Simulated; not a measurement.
# H₂ on a Ti(001) slab cut from the P6_3/mmc phase: a line through a two-coordinate scan, part 4 of 4

How does the energy of H₂ on a Ti(001) slab cut from the P6_3/mmc phase (16 atoms of substrate and one adsorbate in a 2 × 2 cell) vary with height of the H2 axis above the plane of Ti13, at distance H17-H18 = 0.750 Å?

DFT PBE, scalar-relativistic, plane waves, PAW.

**10. Point (0.750 Å, 2.60 Å)**

Contents of input.yaml:

```yaml
crystal:
  lattice:
    - [5.8769161223, 0.0, 0.0]
    - [-2.9384580611, 5.0895586578, 0.0]
    - [0.0, 0.0, 24.904613375]
  atoms:
    - { symbol: Ti, position: [0.3333333333, 0.1666666667, 0.1606128126] }
    - { symbol: Ti, position: [0.3333333333, 0.6666666667, 0.1606128126] }
    - { symbol: Ti, position: [0.8333333333, 0.1666666667, 0.1606128126] }
    - { symbol: Ti, position: [0.8333333333, 0.6666666667, 0.1606128126] }
    - { symbol: Ti, position: [0.1666666667, 0.3333333333, 0.2539817387] }
    - { symbol: Ti, position: [0.1666666667, 0.8333333333, 0.2539817387] }
    - { symbol: Ti, position: [0.6666666667, 0.3333333333, 0.2539817387] }
    - { symbol: Ti, position: [0.6666666667, 0.8333333333, 0.2539817387] }
    - { symbol: Ti, position: [0.3333333333, 0.1666666667, 0.3510181661] }
    - { symbol: Ti, position: [0.3333333333, 0.6666666667, 0.3510181661] }
    - { symbol: Ti, position: [0.8333333333, 0.1666666667, 0.3510181661] }
    - { symbol: Ti, position: [0.8333333333, 0.6666666667, 0.3510181661] }
    - { symbol: Ti, position: [0.1666666667, 0.3333333333, 0.437855156] }
    - { symbol: Ti, position: [0.1666666667, 0.8333333333, 0.437855156] }
    - { symbol: Ti, position: [0.6666666667, 0.3333333333, 0.437855156] }
    - { symbol: Ti, position: [0.6666666667, 0.8333333333, 0.437855156] }
    - { symbol: H, position: [-0.063808976, 0.0, 0.5422534842] }
    - { symbol: H, position: [0.063808976, 0.0, 0.5422534842] }
basis:
  ecutwfc: 420
kpoints:
  mp_grid: { grid: [6, 6, 1] }
hamiltonian:
  xc: pbe
scf:
  occupations: { method: gaussian, width: 0.1 }
output:
  forces: true
  eigenvalues: true
efield:
  axis: 3
  dipole_correction: true
  ramp_width: 0.04
```

Started as:

```bash
$ dft run input.yaml --threads 4 --pin off --max-ram 12288MiB --backend cpu --events-out ev --progress --plain --runs-dir out
```

Log (excerpt; [...] marks lines left out):

```text
[...]
SCF converged after 9 iterations
Free energy (F): -40018.754841 eV
[...]
E sigma→0 (E₀):  -40018.663223 eV
Entropy (-TS):   -0.183236 eV (-10.180 meV/atom)
Fermi energy:    2.562900 eV
Dipole field:    D = 0.021258 V/Å  (p = 0.087511 e·Å, saw-weighted, corrected)
Work function:   Φ+ = 3.9409 eV   Φ− = 4.4703 eV
[...]
  atom   2  Ti     0.00000000     0.00071871     0.60178735
  atom   3  Ti    -0.00329026     0.00181061     0.59437768
  atom   4  Ti    -0.00000000    -0.00308721     0.59194104
  atom   5  Ti     0.00000000     0.01939013    -0.60379816
  atom   6  Ti     0.01949569    -0.00957338    -0.60067448
  atom   7  Ti    -0.00000000    -0.00205292    -0.57233997
  atom   8  Ti    -0.01949569    -0.00957338    -0.60067448
[...]
--- Band table (eV; the first three rows and the last of 13) ---
[...]
```

Run time: 52 s. Hardware: 4 threads of Arm Neoverse N1, shared host; peak memory 2.2 GiB.

From the log: work function 3.94 eV (top face), 4.47 eV (bottom face); dipole along +c 0.088 e·Å per cell.

**11. Point (0.750 Å, 3.00 Å)**

Changes to input.yaml since step 10:

```diff
@@ -22,4 +22,4 @@
     - { symbol: Ti, position: [0.6666666667, 0.8333333333, 0.437855156] }
-    - { symbol: H, position: [-0.063808976, 0.0, 0.5422534842] }
-    - { symbol: H, position: [0.063808976, 0.0, 0.5422534842] }
+    - { symbol: H, position: [-0.063808976, 0.0, 0.5583147654] }
+    - { symbol: H, position: [0.063808976, 0.0, 0.5583147654] }
 basis:
```

Started as:

```bash
$ dft run input.yaml --threads 4 --pin off --max-ram 12288MiB --backend cpu --events-out ev --progress --plain --runs-dir out
```

Log:

```text
Warning: RAYON_NUM_THREADS=4 ignored (pool sized by the plan → 4); use --threads N
[... 9 set-up lines as earlier in the session ...]
Crystal: 18 atoms, lattice volume = 744.920 Å³
Basis set: ecut = 420 eV, 14519 PW (Γ), exchange–correlation on 80×80×360 points (8 copies of the dense FFT grid, shifted against one another)
Bands: 117, of which v1, the nominal top of the filled ones, is band 97 counted from 1 (96 counted from 0)
[... 2 set-up lines as earlier in the session ...]
k-points: 13 of 36 (time reversal used)
[... 8 set-up lines as earlier in the session ...]
SCF iter   1: F=—  HF=-40018.867794 eV  |F-HF|=—  |Δ(HF+E_count)|=         —  Δρ=7.18e-3  dr2=3.03e0  ethr=1.77e-3  p=0.004 e·Å  D=8.67e-4 V/Å  ΔV_dip=-0.02 eV  dr2_dipole=6.00e-1  V_vac-E_F(+/−)=4.11/4.13 eV  ⟨swp⟩=8.8  Hψ=6996  notcnv=0
efield: sawtooth ramp at fractional position 0.8395 (placed from the atoms, in the widest stretch of the axis that holds none; the zero of the levels goes with the place), width 0.0400; the density the first Hamiltonian is built on has a dipole p = 0.004 e·Å; the dipole correction subtracts the counter field D = 8.67e-4 V/Å, which shifts the + side's vacuum level by -0.02 eV against the − side's; the planar-averaged density in the ramp window peaks in size at 1.2e-4 e/Å³
preconditioner: auto → LDOS  [metal: Δε(μ)=0.036 eV  Ē_g=2.265 eV  σ=0.100 eV  W_gap=0.20  n_scr=124 (ndim 8)  ℏωp=11.1 eV  f_vac=0.534  D(μ)=34.37/eV (n_scr^D=304)  β→1.0]
SCF iter   2: F=—  HF=-40018.816562 eV  |F-HF|=—  |Δ(HF+E_count)|=   5.12e-2  Δρ=2.31e-3  dr2=1.20e-1  ethr=1.56e-3  p=0.033 e·Å  D=7.98e-3 V/Å  ΔV_dip=-0.20 eV  dr2_dipole=6.26e-3  V_vac-E_F(+/−)=4.20/4.40 eV  ⟨swp⟩=1.9  Hψ=1796  notcnv=0  defer=14
SCF iter   3: F=—  HF=-40018.819481 eV  |F-HF|=—  |Δ(HF+E_count)|=   2.92e-3  Δρ=1.09e-3  dr2=3.67e-2  ethr=6.18e-5  p=0.047 e·Å  D=1.15e-2 V/Å  ΔV_dip=-0.29 eV  dr2_dipole=6.01e-3  V_vac-E_F(+/−)=4.13/4.42 eV  ⟨swp⟩=2.5  Hψ=2051  notcnv=0  defer=25
SCF iter   4: F=—  HF=-40018.818907 eV  |F-HF|=—  |Δ(HF+E_count)|=   5.74e-4  Δρ=3.61e-4  dr2=3.71e-3  ethr=1.89e-5  p=0.056 e·Å  D=1.36e-2 V/Å  ΔV_dip=-0.34 eV  dr2_dipole=6.73e-4  V_vac-E_F(+/−)=4.11/4.45 eV  ⟨swp⟩=2.0  Hψ=1846  notcnv=0  defer=25
SCF iter   5: F=—  HF=-40018.819338 eV  |F-HF|=—  |Δ(HF+E_count)|=   4.31e-4  Δρ=1.60e-4  dr2=4.24e-4  ethr=1.91e-6  p=0.062 e·Å  D=1.50e-2 V/Å  ΔV_dip=-0.37 eV  dr2_dipole=5.20e-5  V_vac-E_F(+/−)=4.09/4.47 eV  ⟨swp⟩=2.2  Hψ=1839  notcnv=0  defer=25
SCF iter   6: F=—  HF=-40018.819418 eV  |F-HF|=—  |Δ(HF+E_count)|=   8.06e-5  Δρ=7.62e-5  dr2=1.78e-4  ethr=2.18e-7  p=0.064 e·Å  D=1.56e-2 V/Å  ΔV_dip=-0.39 eV  dr2_dipole=2.53e-5  V_vac-E_F(+/−)=4.09/4.48 eV  ⟨swp⟩=2.2  Hψ=1961  notcnv=0  defer=25
SCF iter   7: F=—  HF=-40018.819428 eV  |F-HF|=—  |Δ(HF+E_count)|=   9.99e-6  Δρ=2.11e-5  dr2=3.86e-6  ethr=9.16e-8  p=0.065 e·Å  D=1.59e-2 V/Å  ΔV_dip=-0.40 eV  dr2_dipole=2.18e-7  V_vac-E_F(+/−)=4.08/4.48 eV  ⟨swp⟩=1.7  Hψ=1525  notcnv=0  defer=25
SCF iter   8: F=—  HF=-40018.819421 eV  |F-HF|=—  |Δ(HF+E_count)|=   7.70e-6  Δρ=7.77e-6  dr2=4.05e-7  ethr=1.99e-9  p=0.066 e·Å  D=1.60e-2 V/Å  ΔV_dip=-0.40 eV  dr2_dipole=1.25e-11  V_vac-E_F(+/−)=4.08/4.48 eV  ⟨swp⟩=3.2  Hψ=2113  notcnv=0  defer=14
SCF iter   9: F=—  HF=-40018.819421 eV  |F-HF|=—  |Δ(HF+E_count)|=   5.65e-7  Δρ=3.07e-6  dr2=1.13e-7  ethr=5.15e-11  p=0.066 e·Å  D=1.60e-2 V/Å  ΔV_dip=-0.40 eV  dr2_dipole=1.80e-8  V_vac-E_F(+/−)=4.08/4.48 eV  ⟨swp⟩=27.5  Hψ=6992  notcnv=0
SCF iter  10: F=-40018.819421 eV  HF=-40018.819421 eV  |F-HF|=1.98e-8  |Δ(HF+E_count)|=   5.16e-8  Δρ=1.33e-6  dr2=1.76e-8  ethr=5.15e-11  p=0.066 e·Å  D=1.60e-2 V/Å  ΔV_dip=-0.40 eV  dr2_dipole=4.03e-10  V_vac-E_F(+/−)=4.08/4.48 eV  ⟨swp⟩=4.4  Hψ=4457  notcnv=0
SCF 1 converged in 10 iterations: F = -40018.819421 eV  dr2 = 1.76e-8
SCF converged after 10 iterations
Free energy (F): -40018.819421 eV
Harris-Foulkes:  -40018.819421 eV  (|F-HF|=1.98e-8)
Internal energy: -40018.634597 eV  (E = F + TS)
E sigma→0 (E₀):  -40018.727009 eV
Entropy (-TS):   -0.184824 eV (-10.268 meV/atom)
Fermi energy:    2.512242 eV
Dipole field:    D = 0.015984 V/Å  (p = 0.065802 e·Å, saw-weighted, corrected)
Work function:   Φ+ = 4.0835 eV   Φ− = 4.4815 eV
Levels:          The Fermi level and band energies are counted from a zero that moves with the ramp; work functions are not
--- Per-component energies (eV) ---
  E_band       = -4608.719598
  E_kinetic    = 4373.466308
  E_local      = -199835.034900  (includes V_loc(G=0)·N_el)
  E_nonlocal   = 140.325858
  E_hartree    = 97703.634840
  E_xc         = -1567.014002
  E_vxc        = -1959.945586  (∫ρ·V_xc dr)
  E_paw        = -16764.617485  (= ΣΔE_a)
  E_vpaw       = -2739.131503  (= ΣTr[D̂ρ^β])
  E_aug_tail   = -0.000652  (compensation charges beyond the density's cutoff)
  E_efield     = 0.000526  (sawtooth field / dipole correction)
  E_vefield    = 4.321407  (∫n·V_field dr)
  E_ewald      = 75930.604910
  E_smearing   = -0.184824  (= −TS)
  E_closure    = -0.000000  (closes the sum)
  Σ components = -40018.819421   (vs F -40018.819421, Δ=0.00e0)
--- Forces (eV/Å), atoms counted from 1 ---
  atom   1  Ti     0.00279000     0.00141485     0.59852665
  atom   2  Ti     0.00000000     0.00034596     0.60470841
  atom   3  Ti    -0.00279000     0.00141485     0.59852665
  atom   4  Ti    -0.00000000    -0.00287978     0.59719732
  atom   5  Ti     0.00000000     0.01056857    -0.60553787
  atom   6  Ti     0.01053329    -0.00497725    -0.60356848
  atom   7  Ti    -0.00000000    -0.00122166    -0.58371256
  atom   8  Ti    -0.01053329    -0.00497725    -0.60356848
  atom   9  Ti    -0.03719714    -0.01719266     0.00373248
  atom  10  Ti    -0.00000000    -0.00433332    -0.03192243
  atom  11  Ti     0.03719714    -0.01719266     0.00373248
  atom  12  Ti     0.00000000     0.04031848     0.00376915
  atom  13  Ti     0.00000000     0.01954127    -0.00148945
  atom  14  Ti     0.02233303    -0.01296381    -0.03148407
  atom  15  Ti    -0.00000000    -0.00883536    -0.05868814
  atom  16  Ti    -0.02233303    -0.01296381    -0.03148407
  atom  17  H     -0.13133494     0.00696695     0.07058363
  atom  18  H      0.13133494     0.00696695     0.07058363
  max |Σ_I F_I| component: 9.52e-5 eV/Å
--- Band table (eV; the first three rows and the last of 13) ---
  k-point 0: bands = ["-54.4291", "-54.3537", "-54.3536", "-54.3519", "-54.3429", "-54.2589", "-54.2585", "-54.2500", "-54.2225", "-54.1516", "-54.1515", "-54.1513", "-54.1157", "-54.0648", "-54.0640", "-54.0610", "-30.8940", "-30.8752", "-30.8743", "-30.8743", "-30.8363", "-30.8253", "-30.8252", "-30.8209", "-30.8096", "-30.8096", "-30.8069", "-30.7592", "-30.7591", "-30.7563", "-30.5944", "-30.5944", "-30.5944", "-30.5035", "-30.5029", "-30.5028", "-30.4998", "-30.4998", "-30.4955", "-30.4790", "-30.4357", "-30.4353", "-30.4321", "-30.3904", "-30.3904", "-30.3684", "-30.3683", "-30.3675", "-30.3132", "-30.3131", "-30.3125", "-30.3092", "-30.3092", "-30.2757", "-30.2753", "-30.2749", "-30.2217", "-30.2083", "-30.2082", "-30.2043", "-30.2042", "-30.2036", "-30.1179", "-30.1177", "-4.1784", "-3.2376", "-2.2940", "-1.0912", "-0.3050", "0.0274", "0.0280", "0.0281", "0.1811", "0.1817", "0.1820", "0.3830", "0.3832", "0.3833", "0.5250", "0.5254", "0.5260", "1.0779", "1.0841", "1.0844", "1.4158", "1.4162", "1.4170", "1.7892", "1.7902", "1.7911", "2.2935", "2.5452", "2.5980", "2.5989", "2.6222", "2.9618", "2.9971", "2.9997", "2.9999", "3.0799", "3.1626", "3.1626", "3.2102", "3.2104", "3.2110", "3.2357", "3.2357", "3.3264", "3.3265", "3.5736", "3.5739", "3.5757", "3.5939", "3.5940", "3.6425", "3.7130", "3.7243"]
  k-point 1: bands = ["-54.4241", "-54.3583", "-54.3536", "-54.3524", "-54.3372", "-54.2635", "-54.2585", "-54.2513", "-54.2179", "-54.1564", "-54.1516", "-54.1514", "-54.1121", "-54.0674", "-54.0640", "-54.0618", "-30.8830", "-30.8580", "-30.8574", "-30.8469", "-30.8225", "-30.8122", "-30.8103", "-30.8060", "-30.7974", "-30.7963", "-30.7905", "-30.7525", "-30.7524", "-30.7485", "-30.5889", "-30.5887", "-30.5853", "-30.5275", "-30.5269", "-30.4960", "-30.4956", "-30.4911", "-30.4901", "-30.4884", "-30.4568", "-30.4568", "-30.4261", "-30.4158", "-30.3980", "-30.3643", "-30.3642", "-30.3629", "-30.3456", "-30.3327", "-30.3326", "-30.3180", "-30.3057", "-30.2666", "-30.2654", "-30.2650", "-30.2455", "-30.2195", "-30.2192", "-30.2153", "-30.2085", "-30.1981", "-30.1453", "-30.1234", "-4.1703", "-3.0495", "-2.1129", "-0.9175", "-0.1658", "-0.1394", "0.0876", "0.0947", "0.0955", "0.2731", "0.2740", "0.3569", "0.4572", "0.4579", "0.6870", "0.6972", "0.6974", "1.1466", "1.1512", "1.1558", "1.4745", "1.4879", "1.4888", "1.7653", "1.7985", "1.8003", "2.2174", "2.4947", "2.5787", "2.5844", "2.6069", "2.7871", "2.8394", "2.8463", "2.8680", "2.8910", "3.0638", "3.1010", "3.1107", "3.1940", "3.2588", "3.2688", "3.3109", "3.3483", "3.3521", "3.3534", "3.4103", "3.4389", "3.4815", "3.5189", "3.5208", "3.5336", "3.6414"]
  k-point 2: bands = ["-54.4102", "-54.3722", "-54.3536", "-54.3525", "-54.3216", "-54.2784", "-54.2586", "-54.2524", "-54.2051", "-54.1696", "-54.1516", "-54.1515", "-54.1023", "-54.0763", "-54.0639", "-54.0623", "-30.8531", "-30.8177", "-30.8170", "-30.8041", "-30.7984", "-30.7859", "-30.7832", "-30.7789", "-30.7641", "-30.7633", "-30.7477", "-30.7343", "-30.7323", "-30.6995", "-30.5981", "-30.5974", "-30.5525", "-30.5524", "-30.5450", "-30.5420", "-30.5165", "-30.5125", "-30.4822", "-30.4751", "-30.4705", "-30.4653", "-30.4613", "-30.4188", "-30.4141", "-30.4040", "-30.3857", "-30.3857", "-30.3490", "-30.3482", "-30.3432", "-30.3406", "-30.3222", "-30.2869", "-30.2582", "-30.2562", "-30.2522", "-30.2519", "-30.2426", "-30.2347", "-30.2184", "-30.2063", "-30.1821", "-30.1389", "-4.1556", "-2.5098", "-1.6042", "-0.8240", "-0.4437", "-0.2521", "0.2590", "0.2602", "0.3016", "0.4066", "0.4798", "0.4804", "0.6923", "0.6933", "0.8819", "1.0684", "1.0693", "1.3402", "1.3428", "1.3469", "1.6453", "1.6504", "1.6541", "1.7729", "1.7729", "1.7831", "1.9526", "2.2433", "2.3657", "2.4008", "2.4132", "2.4945", "2.5260", "2.5339", "2.5953", "2.6896", "2.7830", "2.7982", "2.8051", "2.9505", "2.9756", "2.9934", "3.0018", "3.2219", "3.2258", "3.2286", "3.2753", "3.2759", "3.2798", "3.3895", "3.3978", "3.4765", "3.4964"]
  k-point 12: bands = ["-54.3982", "-54.3792", "-54.3652", "-54.3461", "-54.3082", "-54.2862", "-54.2698", "-54.2471", "-54.1939", "-54.1762", "-54.1630", "-54.1448", "-54.0940", "-54.0808", "-54.0714", "-54.0584", "-30.8280", "-30.7970", "-30.7929", "-30.7916", "-30.7893", "-30.7790", "-30.7679", "-30.7633", "-30.7425", "-30.7409", "-30.7221", "-30.7030", "-30.6916", "-30.6564", "-30.6481", "-30.6085", "-30.6022", "-30.5799", "-30.5425", "-30.5350", "-30.5216", "-30.5145", "-30.4860", "-30.4688", "-30.4647", "-30.4605", "-30.4494", "-30.4425", "-30.4354", "-30.4341", "-30.4037", "-30.3767", "-30.3744", "-30.3697", "-30.3608", "-30.3225", "-30.3191", "-30.2935", "-30.2867", "-30.2698", "-30.2603", "-30.2490", "-30.2400", "-30.2314", "-30.2288", "-30.2127", "-30.1859", "-30.1603", "-4.1463", "-2.0065", "-1.1470", "-1.1391", "-0.4350", "-0.3915", "-0.0363", "0.1278", "0.4393", "0.6724", "0.7314", "0.7553", "0.8697", "1.0031", "1.0192", "1.2423", "1.2891", "1.4001", "1.4899", "1.5094", "1.6463", "1.7197", "1.7326", "1.7546", "1.7825", "1.8501", "1.8629", "1.9912", "2.0674", "2.1338", "2.1863", "2.2454", "2.3457", "2.3781", "2.4292", "2.4540", "2.5142", "2.6538", "2.7278", "2.7316", "2.8408", "2.8945", "2.9227", "2.9404", "3.0028", "3.1180", "3.1300", "3.3106", "3.3309", "3.4201", "3.4414", "3.5370", "3.6493"]
```

Run time: 55 s. Hardware: 4 threads of Arm Neoverse N1, shared host; peak memory 2.1 GiB.

This gives work function 4.08 eV (top face), 4.48 eV (bottom face); dipole along +c 0.066 e·Å per cell.

**12. Grid point (0.750 Å, 3.60 Å)**

Changes to input.yaml since step 11:

```diff
@@ -22,4 +22,4 @@
     - { symbol: Ti, position: [0.6666666667, 0.8333333333, 0.437855156] }
-    - { symbol: H, position: [-0.063808976, 0.0, 0.5583147654] }
-    - { symbol: H, position: [0.063808976, 0.0, 0.5583147654] }
+    - { symbol: H, position: [-0.063808976, 0.0, 0.5824066873] }
+    - { symbol: H, position: [0.063808976, 0.0, 0.5824066873] }
 basis:
```

Started as:

```bash
$ dft run input.yaml --threads 4 --pin off --max-ram 12288MiB --backend cpu --events-out ev --progress --plain --runs-dir out
```

Log (excerpt; [...] marks lines left out):

```text
[...]
SCF converged after 9 iterations
Free energy (F): -40018.876073 eV
[...]
E sigma→0 (E₀):  -40018.784549 eV
Entropy (-TS):   -0.183048 eV (-10.169 meV/atom)
Fermi energy:    2.440355 eV
Dipole field:    D = 0.008486 V/Å  (p = 0.034935 e·Å, saw-weighted, corrected)
Work function:   Φ+ = 4.2851 eV   Φ− = 4.4964 eV
[...]
  atom   2  Ti     0.00000000     0.00018233     0.60647829
  atom   3  Ti    -0.00099966     0.00039847     0.60442549
  atom   4  Ti    -0.00000000    -0.00097067     0.60387324
  atom   5  Ti     0.00000000     0.00334644    -0.60500806
  atom   6  Ti     0.00344539    -0.00143686    -0.60394354
  atom   7  Ti    -0.00000000    -0.00055777    -0.59656170
  atom   8  Ti    -0.00344539    -0.00143686    -0.60394354
[...]
--- Band table (eV; the first three rows and the last of 13) ---
[...]
```

It took 48 s on 4 threads of Arm Neoverse N1, shared host; peak memory 2.2 GiB.

This gives work function 4.29 eV (top face), 4.50 eV (bottom face); dipole along +c 0.035 e·Å per cell.

**13. The line in numbers**

What follows sums up all 4 parts.

```
height of the H2 axis above the plane of Ti13 (Å)  step  energy (eV)  slope (eV per Å)  work function of the top face (eV)  dipole moment (e·Å)
                                             0.45     3         2.67             −4.17                                4.38                0.020
                                             0.77     4         1.38             −3.57                                4.30                0.033
                                             1.09     5         0.51             −1.83                                4.23                0.042
                                             1.41     7         0.16             −0.47                                4.14                0.056
                                             1.73     8         0.12              0.11                                4.01                0.076
                                             2.05     9         0.16              0.08                                3.90                0.094
                                             2.60    10         0.12             −0.17                                3.94                0.087
                                             3.00    11         0.06             −0.14                                4.08                0.066
                                             3.60    12         0.00             −0.05                                4.29                0.035
```

Energies count from the lowest point of the line. Slopes come from the forces (and the stress, where the cell changes), not from differences of energies.

```
                                                     run        outcome
step 6, run with occupations.width 0.15 (against step 5)  -0.6 meV/atom
```

In words: Along the line the energy is lowest at 3.60 Å. The highest point computed, at 0.45 Å, lies 2.67 eV above the lowest. This is one cut through a surface in two coordinates; the map's lowest point lies off it. The runs have no spin polarisation; an open-shell atom or a torn bond's fragment regains its moment more than about 2.3 Å from its partners, so points where that holds lie too high, by up to some tenths of an eV; an intact closed-shell molecule is not affected.
